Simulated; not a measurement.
# InCl2(CCH) (C2HCl2In): one molecule under many settings

Aim: run InCl2(CCH) (C2HCl2In) under a spread of inputs, and see what each costs and gives.

The runs use an electronic-structure code, Gaussian basis; the settings change from run to run.

**1. The molecule**

The geometry comes from an earlier relaxation with r2SCAN-D4/def2-SVP; it is a stationary point. In takes a core potential in def2 sets; no spin-orbit term is included.

6 atoms, charge 0, spin multiplicity 1.

Atoms are counted from 1 here; the program's logs count them from 0.

Bond lengths: In1–Cl2 2.331 Å, In1–Cl3 2.331 Å, In1–C4 2.067 Å, C4–C5 1.222 Å, C5–H6 1.077 Å. Angles: Cl2–In1–Cl3 114.4°, Cl2–In1–C4 122.7°, Cl3–In1–C4 122.9°, In1–C4–C5 179.5°, C4–C5–H6 179.8°.

As a file:

```
atom     x (Å)     y (Å)     z (Å)
 In1   0.60042   1.03835  -0.00809
 Cl2   2.92939   1.14093   0.01310
 Cl3  -0.45499   3.11647  -0.05292
  C4  -0.44007  -0.74807   0.00982
  C5  -1.04777  -1.80774   0.01539
  H6  -1.58698  -2.73994   0.02270
```

**2. PBE/def2-SVP**

Options: charge +1, multiplicity 2, atoms shaken by 0.08 Å, density fitting with def2-universal-jkfit, D4 dispersion.

Input file in.yaml:

```yaml
crystal:
  periodic: [false, false, false]
  atoms:
    - {symbol: In, position_ang: [0.592807, 0.949788, 0.042714]}
    - {symbol: Cl, position_ang: [3.004307, 1.202588, 0.058331]}
    - {symbol: Cl, position_ang: [-0.484622, 3.023841, 0.007766]}
    - {symbol: C, position_ang: [-0.385000, -0.754220, 0.140895]}
    - {symbol: C, position_ang: [-1.174072, -1.772531, -0.028972]}
    - {symbol: H, position_ang: [-1.661993, -2.831389, 0.027201]}
basis:
  gaussian: {orbitals: def2-SVP, fitting: {mean_field: def2-universal-jkfit}}
total_charge: 1
magnetization: {spin_polarized: true, initial_magnetization: 1}
hamiltonian: {xc: {name: PBE}, dispersion: d4}
scf: {omitted_lower_state_checks: [starts]}
output: {forces: true}
```

On the command line:

```console
$ dft run in.yaml --threads 4 --pin off --events-out ev --progress --plain --max-ram 3916MiB
```

What it wrote:

```text
Functional definition: PBE
  name "PBE"
  cite "Perdew, Burke & Ernzerhof, Phys. Rev. Lett. 77, 3865 (1996) doi:10.1103/PhysRevLett.77.3865"
  parent pbe
  parameter kappa = 0.804
  parameter beta = 0.06672455060314922
  exchange = pbe_x(kappa = kappa, mu = beta*pi^2/3)
  correlation = pbe_c(beta = beta)
these checks for a lower state are left out or cut short: starts
642 factors; integrals over basis functions are off by at most 2.5e-1 eV
mean field evaluation 1: about -32265.8069 eV, gradient 4.2e1 eV
mean field evaluation 2: about -32153.2931 eV, gradient 1.0e2 eV
mean field evaluation 4: about -32271.0410 eV, gradient 2.7e1 eV
mean field evaluation 8: about -32274.2099 eV, gradient 1.5e1 eV
mean field evaluation 16: about -32277.0669 eV, gradient 6.2e-1 eV
mean field -32277.07287332 eV, -1186.1605499089 hartree, gradient 2.0e-6 eV, S^2 0.751458; 0 other end points of the search recorded, 0 dependent functions left out
the calculation of the forces begins
reference -32277.07291736 eV, -1186.1605515271 hartree; 34, 33 occupied and 61, 62 virtual orbitals, 642 factors
Total energy: -32277.22618430 eV, -1186.1661839834 hartree
Atom 0 at     0.592807     0.949788     0.042714 Å, force     1.668029     1.652168    -0.019004 eV/Å
Atom 1 at     3.004307     1.202588     0.058331 Å, force    -0.458647    -0.007215    -0.019783 eV/Å
Atom 2 at    -0.484622     3.023841     0.007766 Å, force    -0.092355     0.387295    -0.019617 eV/Å
Atom 3 at    -0.385000    -0.754220     0.140895 Å, force    -3.693052    -4.910774    -0.652067 eV/Å
Atom 4 at    -1.174072    -1.772531    -0.028972 Å, force     1.926450     0.836850     0.976074 eV/Å
Atom 5 at    -1.661993    -2.831389     0.027201 Å, force     0.649575     2.041675    -0.265602 eV/Å
Dipole moment:    -0.542787    -0.963401    -0.025596 e Å
Checks for a lower state left out: starts
```

Wall time 1.7 s (4 threads of Arm Neoverse V2, shared host).

Largest force 6.179 eV/Å, ⟨S²⟩ 0.751.

**3. wB97/def2-TZVPP**

This run has the search for lower states set to light.

Input file in.yaml:

```yaml
crystal:
  periodic: [false, false, false]
  atoms:
    - {symbol: In, position_ang: [0.600417, 1.038353, -0.008087]}
    - {symbol: Cl, position_ang: [2.929392, 1.140926, 0.013096]}
    - {symbol: Cl, position_ang: [-0.454987, 3.116473, -0.052916]}
    - {symbol: C, position_ang: [-0.440074, -0.748067, 0.009818]}
    - {symbol: C, position_ang: [-1.047770, -1.807741, 0.015392]}
    - {symbol: H, position_ang: [-1.586978, -2.739943, 0.022697]}
basis:
  gaussian: {orbitals: def2-TZVPP}
hamiltonian: {xc: {name: wB97}}
scf: {lower_state_search: light}
```

The command is unchanged.

What it wrote:

```text
Functional definition: wB97
  name "wB97"
  cite "Chai & Head-Gordon, J. Chem. Phys. 128, 084106 (2008) doi:10.1063/1.2834918"
  cite "Becke, J. Chem. Phys. 107, 8554 (1997) doi:10.1063/1.475007"
  parameter omega = 0.4/bohr
  parameter cx1 = 1.13116
  parameter cx2 = -2.74915
  parameter cx3 = 12.0900
  parameter cx4 = -5.71642
  parameter css1 = -2.55352
  parameter css2 = 11.8926
  parameter css3 = -26.9452
  parameter css4 = 17.0927
  parameter cos1 = 3.99051
  parameter cos2 = -17.0066
  parameter cos3 = 1.07292
  parameter cos4 = 8.88211
  # The coefficients of nought are those of the uniform gas.
  exchange = spin_sum(e_x_unif_sr(omega)*poly(b97_u_x, 1, cx1, cx2, cx3, cx4)) + exact_x_lr(omega)
  correlation = spin_sum(e_c_pw_same_spin*poly(b97_u_same, 1, css1, css2, css3, css4))
      + integral(e_c_pw_opposite_spin*poly(b97_u_opposite, 1, cos1, cos2, cos3, cos4))
1395 factors; their error is unknown
364 factors; integrals over basis functions are off by at most 4.8e-5 eV
mean field evaluation 1: about -32308.6556 eV, gradient 3.8e1 eV
mean field evaluation 2: about -32310.6283 eV, gradient 2.8e1 eV
mean field evaluation 4: about -32312.2472 eV, gradient 1.2e0 eV
mean field evaluation 8: about -32312.2431 eV, gradient 3.2e-2 eV
mean field evaluation 16: about -32312.2183 eV, gradient 1.2e-4 eV
mean field -32312.21825896 eV, -1187.4521190087 hartree, gradient 4.1e-5 eV, S^2 0.000000; 0 other end points of the search recorded, 0 dependent functions left out
reference -32312.21824632 eV, -1187.4521185442 hartree; 34, 34 occupied and 176, 176 virtual orbitals, 1395 factors
Total energy: -32312.21824632 eV, -1187.4521185442 hartree
```

Wall time 4.4 s (4 threads of Arm Neoverse V2, shared host).

**4. BHLYP/def2-mTZVPP**

in.yaml: that of step 3 with these lines changed.

```diff
@@ -10,4 +10,3 @@
 basis:
-  gaussian: {orbitals: def2-TZVPP}
-hamiltonian: {xc: {name: wB97}}
-scf: {lower_state_search: light}
+  gaussian: {orbitals: def2-mTZVPP}
+hamiltonian: {xc: {name: BHLYP}}
```

The command is unchanged.

What it wrote:

```text
Functional definition: BHLYP
  name "BHLYP"
  cite "Becke, J. Chem. Phys. 98, 1372 (1993) doi:10.1063/1.464304"
  cite "Becke, Phys. Rev. A 38, 3098 (1988) doi:10.1103/PhysRevA.38.3098"
  cite "Lee, Yang & Parr, Phys. Rev. B 37, 785 (1988) doi:10.1103/PhysRevB.37.785"
  parameter a = 0.5
  exchange = (1 - a)*b88_x + a*exact_x
  correlation = lyp_c
1317 factors; integrals over basis functions are off by at most 8.1e-4 eV
mean field evaluation 1: about -32303.5415 eV, gradient 4.3e1 eV
mean field evaluation 2: about -32304.1323 eV, gradient 4.0e1 eV
mean field evaluation 4: about -32308.1057 eV, gradient 1.3e0 eV
mean field evaluation 8: about -32308.1132 eV, gradient 1.5e-2 eV
mean field evaluation 16: about -32308.1132 eV, gradient 3.2e-5 eV
mean field -32308.11316687 eV, -1187.3012596570 hartree, gradient 3.2e-5 eV, S^2 0.000000; 0 other end points of the search recorded, 0 dependent functions left out
reference -32308.11336110 eV, -1187.3012667945 hartree; 34, 34 occupied and 99, 99 virtual orbitals, 1317 factors
Total energy: -32308.11336110 eV, -1187.3012667945 hartree
```

It took 1.6 s on 4 threads of Arm Neoverse V2, shared host.

**5. BHLYP/def2-SVPD**

Set apart from the defaults: the search for lower states set to full.

in.yaml: that of step 4 with these lines changed.

```diff
@@ -10,3 +10,5 @@
 basis:
-  gaussian: {orbitals: def2-mTZVPP}
+  gaussian: {orbitals: def2-SVPD}
 hamiltonian: {xc: {name: BHLYP}}
+scf: {lower_state_search: full}
+output: {forces: true}
```

Same command.

What it wrote:

```text
Functional definition: BHLYP
  name "BHLYP"
  cite "Becke, J. Chem. Phys. 98, 1372 (1993) doi:10.1063/1.464304"
  cite "Becke, Phys. Rev. A 38, 3098 (1988) doi:10.1103/PhysRevA.38.3098"
  cite "Lee, Yang & Parr, Phys. Rev. B 37, 785 (1988) doi:10.1103/PhysRevB.37.785"
  parameter a = 0.5
  exchange = (1 - a)*b88_x + a*exact_x
  correlation = lyp_c
1403 factors; integrals over basis functions are off by at most 8.4e-4 eV
mean field evaluation 1: about -32293.7373 eV, gradient 3.7e1 eV
mean field evaluation 2: about -32293.9299 eV, gradient 3.6e1 eV
mean field evaluation 4: about -32297.6558 eV, gradient 2.9e0 eV
mean field evaluation 8: about -32297.6893 eV, gradient 5.3e-1 eV
mean field evaluation 16: about -32297.6900 eV, gradient 1.2e-4 eV
mean field -32297.68997952 eV, -1186.9182145867 hartree, gradient 3.4e-5 eV, S^2 0.000000; 0 other end points of the search recorded, 0 dependent functions left out
the calculation of the forces begins
reference -32297.69016537 eV, -1186.9182214168 hartree; 34, 34 occupied and 100, 100 virtual orbitals, 1403 factors
Total energy: -32297.69016537 eV, -1186.9182214168 hartree
Atom 0 at     0.600417     1.038353    -0.008087 Å, force    -0.060478    -0.103199     0.001410 eV/Å
Atom 1 at     2.929392     1.140926     0.013096 Å, force     0.111741     0.000707     0.001444 eV/Å
Atom 2 at    -0.454987     3.116473    -0.052916 Å, force    -0.055547     0.097382    -0.001804 eV/Å
Atom 3 at    -0.440074    -0.748067     0.009818 Å, force    -0.789742    -1.395725     0.001439 eV/Å
Atom 4 at    -1.047770    -1.807741     0.015392 Å, force     0.611404     1.093828     0.002748 eV/Å
Atom 5 at    -1.586978    -2.739943     0.022697 Å, force     0.182621     0.307007    -0.005237 eV/Å
Dipole moment:    -0.314462    -0.540052     0.005253 e Å
```

Run time: 2.1 s. Hardware: 4 threads of Arm Neoverse V2, shared host.

Largest force 1.604 eV/Å, dipole 3.00 D.

**6. The runs in one table**

```
            level  charge  multiplicity  geometry  functions  energy (eV)   time
     PBE/def2-SVP       1             2    shaken         95   -32277.226  1.7 s
  wB97/def2-TZVPP       0             1   relaxed        210   -32312.218  4.4 s
BHLYP/def2-mTZVPP       0             1   relaxed        133   -32308.113  1.6 s
  BHLYP/def2-SVPD       0             1   relaxed        134   -32297.690  2.1 s
```

**7. Summary of results**

```
                                         quantity                     value
                                             runs                         4
                                         quickest  BHLYP/def2-mTZVPP, 1.6 s
                                          slowest    wB97/def2-TZVPP, 4.4 s
spread of total energies, same state and geometry                   14.5 eV
```

wB97/def2-TZVPP took 3 times as long as BHLYP/def2-mTZVPP. The jobs differ in tasks and options as well as level. The totals spread over 15 eV; they can't be compared across methods or bases. At the r2SCAN-D4/def2-SVP geometry and in the same state, runs without warnings or point charges leave forces up to 1.60 eV/Å (BHLYP/def2-SVPD).
